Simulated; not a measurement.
# HfBiO4: from a guess to a relaxed structure, part 3 of 3

Where does this trial cell of HfBiO4 go when cell and atoms are let free?

DFT PBE, scalar-relativistic, plane waves, PAW.

### Step 4. Final relaxation

The end of the coarse run is made exact in the group found at a tolerance of 0.06 Å and reduced to its primitive cell.

File input.yaml:

```yaml
crystal:
  lattice:
    - [0.0, 3.3241826645, 3.3241826645]
    - [3.3241826645, 0.0, 3.3241826645]
    - [3.3241826645, 3.3241826645, 0.0]
  atoms:
    - { symbol: Hf, position: [0.75, 0.75, 0.75] }
    - { symbol: Bi, position: [0.0, 0.0, 0.0] }
    - { symbol: O, position: [0.8647264198, 0.3784245267, 0.3784245267] }
    - { symbol: O, position: [0.3784245267, 0.3784245267, 0.3784245267] }
    - { symbol: O, position: [0.3784245267, 0.8647264198, 0.3784245267] }
    - { symbol: O, position: [0.3784245267, 0.3784245267, 0.8647264198] }
basis:
  ecutwfc: 420
kpoints:
  mp_grid: { grid: [10, 10, 10] }
hamiltonian:
  xc: pbe
scf:
  occupations: { method: gaussian, width: 0.1 }
output:
  forces: true
  stress: true
  eigenvalues: true
relax:
  adjacent_minimum: "off"
  f_tol: 0.01
  max_steps: 80
  cell: { stress_tol: 0.05 }
```

The run is started by

```
dft run input.yaml --threads 1 --pin off --max-ram 2560MiB --backend cpu --events-out ev --progress --plain --runs-dir out
```

Log:

```text
Warning: RAYON_NUM_THREADS=1 ignored (pool sized by the plan → 1); use --threads N
Engine: dft, x86_64-unknown-linux-gnu
Pseudopotentials: kind: paw
Pseudopotential: Hf, paw, valence charge 26, recommended cutoff 420 eV (normal), Hf.paw
Pseudopotential: Bi, paw, valence charge 15, recommended cutoff 420 eV (normal), Bi.paw
Pseudopotential: O, paw, valence charge 6, recommended cutoff 420 eV (normal), O.paw
Functional definition: PBE
  parameter kappa = 0.804
  parameter beta = 0.06672455060314922
  exchange = pbe_x(kappa = kappa, mu = beta*pi^2/3)
  correlation = pbe_c(beta = beta)
Crystal: 6 atoms, lattice volume = 73.466 Å³
Basis set: ecut = 420 eV, 1459 PW (Γ), exchange–correlation on 64×64×64 points (8 copies of the dense FFT grid, shifted against one another)
Bands: 39, of which v1, the nominal top of the filled ones, is band 33 counted from 1 (32 counted from 0)
Symmetry: 24 space group operations
Space group: F-43m (ITA 216), of the structure as read, at distance tolerance 4.2e-5 Å
k-points: 47 of 1000 (time reversal used)
Non-local potential: Hf, projectors of the file, l = 0: 3, l = 1: 2, l = 2: 2, l = 3: 3
Non-local potential: Bi, projectors of the file, l = 0: 2, l = 1: 2, l = 2: 2, l = 3: 2
Non-local potential: O, projectors of the file, l = 0: 2, l = 1: 2, l = 2: 1
PAW form: soft (Blöchl's): semilocal exchange-correlation on the pseudo side does not see the compensation charge
PAW one-centre angular grid: Hf, 590 points (default); XC on 64 Gauss nodes
PAW one-centre angular grid: Bi, 590 points (default); XC on 64 Gauss nodes
PAW one-centre angular grid: O, 110 points (default); XC on 64 Gauss nodes
Initial density: superposition of atomic densities (neutral atoms: chi_scale 0, normalization atom), corrected by the library's trained network
Initial wavefunctions: pseudopotential atomic-orbital guess
Functional: x = pbe(κ = 0.804, μ = 0.2195149727645171), c = pbe(β = 0.06672455060314922)
SCF iter   1: F=—  HF=-30375.163390 eV  |F-HF|=—  |Δ(HF+E_count)|=         —  Δρ=3.22e-2  dr2=1.05e0  ethr=1.77e-3  ⟨swp⟩=5.8  Hψ=6428  notcnv=0
preconditioner: auto → Kerker (q_TF=auto, 2.673 Å⁻¹)  [metal: Δε(μ)=0.008 eV  Ē_g=15.060 eV  σ=0.100 eV  W_gap=0.05  n_scr=26 (ndim 8)  ℏωp=34.4 eV  f_vac=0.000  D(μ)=6.76/eV (n_scr^D=64)]
SCF iter   2: F=—  HF=-30375.077995 eV  |F-HF|=—  |Δ(HF+E_count)|=   8.54e-2  Δρ=1.09e-2  dr2=2.03e-1  ethr=1.62e-3  ⟨swp⟩=1.0  Hψ=2209  notcnv=0
SCF iter   3: F=—  HF=-30375.057636 eV  |F-HF|=—  |Δ(HF+E_count)|=   2.04e-2  Δρ=3.89e-3  dr2=7.26e-3  ethr=3.12e-4  ⟨swp⟩=1.0  Hψ=1802  notcnv=0  defer=2
SCF iter   4: F=—  HF=-30375.056684 eV  |F-HF|=—  |Δ(HF+E_count)|=   9.51e-4  Δρ=1.25e-3  dr2=1.34e-3  ethr=1.12e-5  ⟨swp⟩=2.0  Hψ=3333  notcnv=0  defer=2
SCF iter   5: F=—  HF=-30375.056107 eV  |F-HF|=—  |Δ(HF+E_count)|=   5.77e-4  Δρ=5.79e-4  dr2=2.64e-4  ethr=2.06e-6  ⟨swp⟩=2.0  Hψ=3178  notcnv=0  defer=2
SCF iter   6: F=—  HF=-30375.056106 eV  |F-HF|=—  |Δ(HF+E_count)|=   1.77e-6  Δρ=5.51e-4  dr2=2.99e-4  ethr=4.07e-7  ⟨swp⟩=2.1  Hψ=2822  notcnv=0  defer=2
SCF iter   7: F=—  HF=-30375.056084 eV  |F-HF|=—  |Δ(HF+E_count)|=   2.14e-5  Δρ=1.87e-4  dr2=3.24e-5  ethr=4.07e-7  ⟨swp⟩=1.0  Hψ=1802  notcnv=0  defer=2
SCF iter   8: F=—  HF=-30375.056091 eV  |F-HF|=—  |Δ(HF+E_count)|=   6.82e-6  Δρ=3.29e-5  dr2=1.02e-6  ethr=4.99e-8  ⟨swp⟩=1.0  Hψ=1803  notcnv=0  defer=3
SCF iter   9: F=-30375.056091 eV  HF=-30375.056091 eV  |F-HF|=4.32e-8  |Δ(HF+E_count)|=   9.57e-8  Δρ=7.15e-6  dr2=5.42e-8  ethr=1.54e-10  ⟨swp⟩=6.7  Hψ=7975  notcnv=0
SCF 1 converged in 9 iterations: F = -30375.056091 eV  dr2 = 5.42e-8
relax step   1: F+E_penalty+E_count = -30375.05609095 eV  Δ(F+E_penalty+E_count) = +0.000e0 eV  max|allowed force component| = 2.441e-2 eV/Å  Δτ_max = 0.0000 Å  P = +0.228 GPa  Ω = 73.466 Å³  (9 SCF iters, dr2 threshold 1.00e-7 eV, accepted)
Crystal: 6 atoms, lattice volume = 73.657 Å³
Initial density: handed on by an earlier stage of this run
Initial wavefunctions: those handed on with the density
iter 1 solved again at ethr=2.67e-6 eV; its pass at ethr=3.10e-3 eV (dr2=1.73e-3 eV) is discarded
SCF iter   1: F=—  HF=-30375.055607 eV  |F-HF|=—  |Δ(HF+E_count)|=         —  Δρ=1.16e-3  dr2=1.70e-3  ethr=2.67e-6  ⟨swp⟩=1.0  Hψ=6458  notcnv=0
preconditioner: auto → Kerker (q_TF=auto, 2.672 Å⁻¹)  [metal: Δε(μ)=0.006 eV  Ē_g=15.011 eV  σ=0.100 eV  W_gap=0.03  n_scr=26 (ndim 8)  ℏωp=34.3 eV  f_vac=0.000  D(μ)=8.23/eV (n_scr^D=112)]
SCF iter   2: F=—  HF=-30375.055485 eV  |F-HF|=—  |Δ(HF+E_count)|=   1.22e-4  Δρ=4.42e-4  dr2=3.34e-4  ethr=2.62e-6  ⟨swp⟩=1.0  Hψ=1833  notcnv=0
SCF iter   3: F=—  HF=-30375.055445 eV  |F-HF|=—  |Δ(HF+E_count)|=   3.92e-5  Δρ=1.58e-4  dr2=2.43e-5  ethr=5.14e-7  ⟨swp⟩=1.0  Hψ=1833  notcnv=0
SCF iter   4: F=—  HF=-30375.055454 eV  |F-HF|=—  |Δ(HF+E_count)|=   8.76e-6  Δρ=5.97e-5  dr2=2.14e-6  ethr=3.74e-8  ⟨swp⟩=2.0  Hψ=3347  notcnv=0
SCF iter   5: F=—  HF=-30375.055452 eV  |F-HF|=—  |Δ(HF+E_count)|=   2.35e-6  Δρ=2.58e-5  dr2=4.80e-7  ethr=3.29e-9  ⟨swp⟩=2.0  Hψ=3179  notcnv=0
SCF iter   6: F=-30375.055452 eV  HF=-30375.055452 eV  |F-HF|=1.62e-8  |Δ(HF+E_count)|=   1.49e-8  Δρ=4.48e-6  dr2=3.20e-8  ethr=1.99e-10  ⟨swp⟩=4.8  Hψ=6666  notcnv=0
SCF 2 converged in 6 iterations: F = -30375.055452 eV  dr2 = 3.20e-8
relax step   2: F+E_penalty+E_count = -30375.05545179 eV  Δ(F+E_penalty+E_count) = +6.392e-4 eV  max|allowed force component| = 1.899e-3 eV/Å  Δτ_max = 0.0025 Å  P = -0.171 GPa  Ω = 73.657 Å³  energy of the carried Pulay correction = -8.983e-4 eV  (6 SCF iters, dr2 threshold 1.30e-7 eV, accepted)
Crystal: 6 atoms, lattice volume = 73.563 Å³
iter 1 solved again at ethr=3.77e-7 eV; its pass at ethr=3.10e-3 eV (dr2=2.45e-4 eV) is discarded
SCF iter   1: F=—  HF=-30375.055948 eV  |F-HF|=—  |Δ(HF+E_count)|=         —  Δρ=3.95e-4  dr2=2.38e-4  ethr=3.77e-7  ⟨swp⟩=1.0  Hψ=6464  notcnv=0
preconditioner: auto → Kerker (q_TF=auto, 2.673 Å⁻¹)  [metal: Δε(μ)=0.008 eV  Ē_g=15.016 eV  σ=0.100 eV  W_gap=0.04  n_scr=26 (ndim 8)  ℏωp=34.4 eV  f_vac=0.000  D(μ)=8.10/eV (n_scr^D=112)]
SCF iter   2: F=—  HF=-30375.055931 eV  |F-HF|=—  |Δ(HF+E_count)|=   1.66e-5  Δρ=1.70e-4  dr2=5.34e-5  ethr=3.66e-7  ⟨swp⟩=1.0  Hψ=1833  notcnv=0
SCF iter   3: F=—  HF=-30375.055942 eV  |F-HF|=—  |Δ(HF+E_count)|=   1.04e-5  Δρ=5.26e-5  dr2=3.85e-6  ethr=8.22e-8  ⟨swp⟩=1.3  Hψ=1850  notcnv=0
SCF iter   4: F=—  HF=-30375.055941 eV  |F-HF|=—  |Δ(HF+E_count)|=   5.60e-7  Δρ=2.26e-5  dr2=2.57e-7  ethr=5.93e-9  ⟨swp⟩=2.0  Hψ=3346  notcnv=0
iter 5 did not close the SCF: its close was put off for the readings that it lacked (scf_convergence_deferred on its scf_iter line)
SCF iter   5: F=-30375.055941 eV  HF=-30375.055941 eV  |F-HF|=4.86e-9  |Δ(HF+E_count)|=   1.93e-7  Δρ=9.21e-6  dr2=4.75e-8  ethr=3.96e-10  ⟨swp⟩=2.0  Hψ=2975  notcnv=0
SCF iter   6: F=-30375.055941 eV  HF=-30375.055941 eV  |F-HF|=1.66e-9  |Δ(HF+E_count)|=   7.12e-9  Δρ=1.73e-6  dr2=3.68e-9  ethr=7.31e-11  ⟨swp⟩=2.1  Hψ=6776  notcnv=0
SCF 3 converged in 6 iterations: F = -30375.055941 eV  dr2 = 3.68e-9
relax step   3: F+E_penalty+E_count = -30375.05594090 eV  Δ(F+E_penalty+E_count) = -4.891e-4 eV  max|allowed force component| = 4.929e-4 eV/Å  Δτ_max = 0.0004 Å  P = +0.006 GPa  Ω = 73.563 Å³  energy of the carried Pulay correction = -4.591e-4 eV  (6 SCF iters, dr2 threshold 7.34e-8 eV, accepted)
Initial wavefunctions: pseudopotential atomic-orbital guess (no wavefunctions were taken with the density)
iter 1 solved again at ethr=1.22e-7 eV; its pass at ethr=3.10e-3 eV (dr2=7.95e-5 eV) is discarded
SCF iter   1: F=—  HF=-30375.056377 eV  |F-HF|=—  |Δ(HF+E_count)|=         —  Δρ=1.27e-5  dr2=2.72e-8  ethr=1.22e-7  ⟨swp⟩=4.0  Hψ=11804  notcnv=0
eigensolver tolerance schedule: the retry pair's looser diagonalisation over-reported the residual by 2925.79 of it (diagonalisation noise at 0.13 of the residual, at the tolerance the schedule requests for it); recorded, not acted on — ethr = c·dr2/N_el stays at c = 1.0e-1
preconditioner: auto → Kerker (q_TF=auto, 2.673 Å⁻¹)  [metal: Δε(μ)=0.008 eV  Ē_g=15.016 eV  σ=0.100 eV  W_gap=0.04  n_scr=26 (ndim 8)  ℏωp=34.4 eV  f_vac=0.000  D(μ)=8.13/eV (n_scr^D=112)]
SCF iter   2: F=—  HF=-30375.056391 eV  |F-HF|=—  |Δ(HF+E_count)|=   1.41e-5  Δρ=6.20e-6  dr2=5.77e-9  ethr=4.18e-11  ⟨swp⟩=3.1  Hψ=4577  notcnv=0
SCF iter   3: F=—  HF=-30375.056391 eV  |F-HF|=—  |Δ(HF+E_count)|=   6.23e-9  Δρ=1.38e-6  dr2=7.80e-10  ethr=8.87e-12  ⟨swp⟩=2.0  Hψ=2950  notcnv=0
SCF iter   4: F=—  HF=-30375.056391 eV  |F-HF|=—  |Δ(HF+E_count)|=  1.13e-10  Δρ=6.29e-7  dr2=3.51e-10  ethr=1.20e-12  ⟨swp⟩=2.1  Hψ=3326  notcnv=0
SCF iter   5: F=—  HF=-30375.056391 eV  |F-HF|=—  |Δ(HF+E_count)|=  4.73e-11  Δρ=2.37e-7  dr2=8.59e-11  ethr=1.00e-12  ⟨swp⟩=2.0  Hψ=2173  notcnv=0
SCF iter   6: F=-30375.056391 eV  HF=-30375.056391 eV  |F-HF|=1.82e-11  |Δ(HF+E_count)|=  7.28e-12  Δρ=9.29e-8  dr2=1.17e-11  ethr=1.00e-12  ⟨swp⟩=4.3  Hψ=5742  notcnv=0
SCF 4 converged in 6 iterations: F = -30375.056391 eV  dr2 = 1.17e-11
relax step   4: F+E_penalty+E_count = -30375.05639067 eV  Δ(F+E_penalty+E_count) = -4.498e-4 eV  max|allowed force component| = 4.952e-4 eV/Å  Δτ_max = 0.0000 Å  P = +0.017 GPa  Ω = 73.563 Å³  stress off target by 1.68e-2 GPa  SCF on the basis re-selected at this cell (its energy is not comparable with the rows above)  (6 SCF iters)
basis re-selected at this cell: Δ(F+E_penalty+E_count) = -4.498e-4 eV, ΔP = +0.010 GPa vs the last step (what re-selecting the basis moved, of the pressure what is left beyond the Pulay correction that the steps carried, after the strain that the cell walked since its last selection, with what the two solves' SCF thresholds leave and, on support functions, any second-order correction that the steps lacked; it is no measure of the basis error at this ecutwfc). This SCF's stress stands 1.68e-2 GPa from its target on what of the cell is left free (relax.cell.stress_tol is 5.00e-2 GPa) and its largest allowed force component is 4.95e-4 eV/Å (relax.f_tol is 1.00e-2 eV/Å): within both
SCF converged after 6 iterations
Free energy (F): -30375.056391 eV
Harris-Foulkes:  -30375.056391 eV  (|F-HF|=1.82e-11)
Internal energy: -30375.015724 eV  (E = F + TS)
E sigma→0 (E₀):  -30375.036057 eV
Entropy (-TS):   -0.040667 eV (-6.778 meV/atom)
Fermi energy:    14.039574 eV
--- Per-component energies (eV) ---
  E_band       = -56.331218
  E_kinetic    = 1402.889887
  E_local      = -7655.581516  (includes V_loc(G=0)·N_el)
  E_nonlocal   = -490.000398
  E_hartree    = 3228.546392
  E_xc         = -740.309491
  E_vxc        = -779.039579  (∫ρ·V_xc dr)
  E_paw        = -18213.838506  (= ΣΔE_a)
  E_vpaw       = 1008.299105  (= ΣTr[D̂ρ^β])
  E_aug_tail   = 0.008466  (compensation charges beyond the density's cutoff)
  E_ewald      = -7906.730558
  E_smearing   = -0.040667  (= −TS)
  E_closure    = 0.000000  (closes the sum)
  Σ components = -30375.056391   (vs F -30375.056391, Δ=0.00e0)
--- Forces (eV/Å), atoms counted from 1 ---
  atom   1  Hf     0.00000000    -0.00000000     0.00000000
  atom   2  Bi    -0.00000000     0.00000000    -0.00000000
  atom   3  O      0.00049520    -0.00049520    -0.00049520
  atom   4  O      0.00049520     0.00049520     0.00049520
  atom   5  O     -0.00049520     0.00049520    -0.00049520
  atom   6  O     -0.00049520    -0.00049520     0.00049520
  max |Σ_I F_I| component: 6.71e-17 eV/Å
--- Stress (GPa, compression-positive) ---
        0.016825       0.000000       0.000000
        0.000000       0.016825      -0.000000
        0.000000      -0.000000       0.016825
  P = ⅓ Tr σ = 0.0168 GPa (0.168 kbar)
--- Band table (eV; the first three rows and the last of 47) ---
  k-point 0: bands = ["-49.4168", "-17.9993", "-17.9993", "-17.9993", "-9.1022", "-9.1022", "-9.1022", "-9.0638", "-9.0638", "-5.5588", "-2.5526", "-2.5526", "-2.5526", "0.5866", "0.6120", "0.6120", "0.6120", "0.6133", "0.6133", "0.6133", "3.7103", "8.1225", "8.2347", "8.2347", "8.2347", "9.5040", "9.5040", "13.4129", "13.4129", "13.4129", "13.5867", "13.5867", "13.5867", "14.7419", "14.7419", "14.7419", "17.4392", "17.4392", "18.9886"]
  k-point 1: bands = ["-49.4168", "-18.0007", "-17.9994", "-17.9994", "-9.1044", "-9.1026", "-9.1026", "-9.0639", "-9.0639", "-5.5027", "-2.6255", "-2.5547", "-2.5547", "0.5878", "0.6105", "0.6105", "0.6118", "0.6133", "0.6145", "0.6145", "3.6116", "8.1366", "8.2593", "8.2593", "8.5802", "9.5590", "9.5590", "13.2107", "13.2107", "13.3286", "13.4167", "13.7051", "13.7051", "14.5172", "14.7229", "14.7229", "17.3968", "17.3968", "18.5291"]
  k-point 2: bands = ["-49.4167", "-18.0041", "-17.9995", "-17.9995", "-9.1105", "-9.1031", "-9.1031", "-9.0644", "-9.0644", "-5.3418", "-2.8297", "-2.5605", "-2.5605", "0.5906", "0.6086", "0.6086", "0.6115", "0.6134", "0.6153", "0.6153", "3.4018", "8.3294", "8.3367", "8.3367", "9.2609", "9.7091", "9.7091", "12.7663", "12.7663", "12.8502", "13.4262", "13.9349", "13.9349", "14.0093", "14.6722", "14.6722", "17.2643", "17.2643", "18.2169"]
  k-point 46: bands = ["-49.4166", "-18.0095", "-18.0057", "-18.0020", "-9.1256", "-9.1134", "-9.1059", "-9.0778", "-9.0624", "-4.1978", "-3.8989", "-2.6869", "-2.6695", "0.5990", "0.6070", "0.6071", "0.6109", "0.6143", "0.6157", "0.6186", "2.7790", "8.0162", "9.0512", "9.6742", "10.7479", "10.7519", "10.9301", "11.1607", "11.6173", "12.1930", "12.5461", "13.4738", "13.8770", "13.9695", "14.9429", "15.8071", "16.4571", "16.9884", "17.0990"]
--- Relaxed structure (3 steps of the walk, 3 accepted, 1 SCFs on fresh bases) ---
  F+E_penalty+E_count = -30375.05639067 eV   max|allowed force component| = 4.952e-4 eV/Å   (the final SCF, on the basis selected at the relaxed cell)
  cell:  # Å, volume = 73.5632 Å³
    - [-3.719621584013781e-33, 3.325653061974506, 3.325653061974506]
    - [3.325653061974506, -7.84687293065921e-33, 3.325653061974506]
    - [3.325653061974506, 3.325653061974506, -6.674937363093224e-33]
  atoms:
    - { symbol: Hf, position: [0.75, 0.75, 0.75] }
    - { symbol: Bi, position: [-1.1568900122294797e-17, -1.1562105205306229e-17, -1.1537643504147386e-17] }
    - { symbol: O, position: [0.8654777949925097, 0.3781740683358301, 0.3781740683358301] }
    - { symbol: O, position: [0.3781740683358301, 0.3781740683358301, 0.3781740683358301] }
    - { symbol: O, position: [0.3781740683358301, 0.8654777949925097, 0.3781740683358301] }
    - { symbol: O, position: [0.3781740683358301, 0.3781740683358301, 0.8654777949925097] }
```

It took 1.7 min on 1 thread of Intel Xeon at 2.50GHz (Skylake/Cascade Lake), shared host; peak memory 0.44 GiB.

The steps of the relaxation:

```csv
step,E - E(step 1) (eV/cell),largest force component (eV/Å),pressure (GPa),volume (Å³)
1,0.0000,0.0244,0.23,73.47
2,0.0006,0.0019,-0.17,73.66
3,0.0001,0.0005,0.01,73.56
4,-0.0003,0.0005,0.02,73.56
```

Step 1 is the start. Step 4 repeats the geometry before it on a plane-wave basis chosen anew for that cell, so its energy need not be comparable with the rows above.

Lengths and angles in the start's conventional setting:

|  | before | after | change |
| --- | --- | --- | --- |
| a (Å) | 6.648 | 6.651 | 0.0 % |
| b (Å) | 6.648 | 6.651 | 0.0 % |
| c (Å) | 6.648 | 6.651 | 0.0 % |
| volume (Å³/atom) | 12.24 | 12.26 | +0.1 % |
| shortest distance (Å) | 2.286 | 2.292 | +0.3 % |
| space group (0.01 Å) | F-43m | F-43m | same |

Forces and stress were held to the start's 24 operations: a distortion of lower symmetry was not tested.

### Step 5. What came out

The summary covers parts 1 to 3. Changes of volume or cell count from the first structure of part 1.

| quantity | value |
| --- | --- |
| symmetry at the end (tolerance 0.05 Å) | space group F-43m (No. 216) |
| conventional cell | a = 6.651 Å, b = 6.651 Å, c = 6.651 Å, α = 90.00°, β = 90.00°, γ = 90.00° |
| volume | 12.26 Å³/atom |
| energy over the elements (uncorrected; H, N, O, F and Cl as molecules) | +0.46 eV/atom |
| gap on the mesh | none (metal) |

In words: The space group F-43m (No. 216) is kept, and the volume per atom shrinks by 9.0 % from the first guess. With a positive formation energy it can't be a ground state. No finished test with a distortion of lower symmetry is shown, so the end may be a saddle point. The runs treat Bi, Hf without spin-orbit coupling. Spin polarisation is off in the runs that give these values; a magnetic solution could lie lower.
